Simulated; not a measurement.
# KBr: a relaxation, part 2 of 2

Aim: relax the cell and atoms of KBr.

DFT PBEsol, scalar-relativistic, plane waves, PAW.

### Step 5. What came out

What follows sums up all 2 parts. Changes of volume or cell count from the first structure of part 1.

| quantity | value |
| --- | --- |
| relaxed cell | a = 3.933 Å, b = 3.933 Å, c = 3.933 Å, α = 90.00°, β = 90.00°, γ = 90.00° |
| space group (0.01 Å) | Pm-3m (No. 221) |
| volume | 30.42 Å³/atom |
| formation energy (elements from runs with the same settings, not shown) | -1.69 eV/atom |
| gap on the mesh | 3.96 eV |
| step 4, run with mp_grid.grid [3, 3, 3], lower_state_search off (against step 3) | +19.0 meV/atom; the gap on the mesh goes from 3.96 to 4.07 eV |

What this shows: The relaxed volume is 8.0 % smaller than at the start.

The gaps are Kohn-Sham values of a semilocal functional, not quasiparticle or optical gaps. Such gaps usually fall short of the measured ones.

Cost: 3 timed runs behind this (inputs of 2 atoms) took 0.26 to 1.7 s of wall time each, on 4 threads of Arm Neoverse V2. Among them: PBEsol single point, 0.78 s; PBEsol cell relaxation, 1.7 s. This isn't a like-for-like benchmark. The hosts were shared with other jobs. The program was a development build.
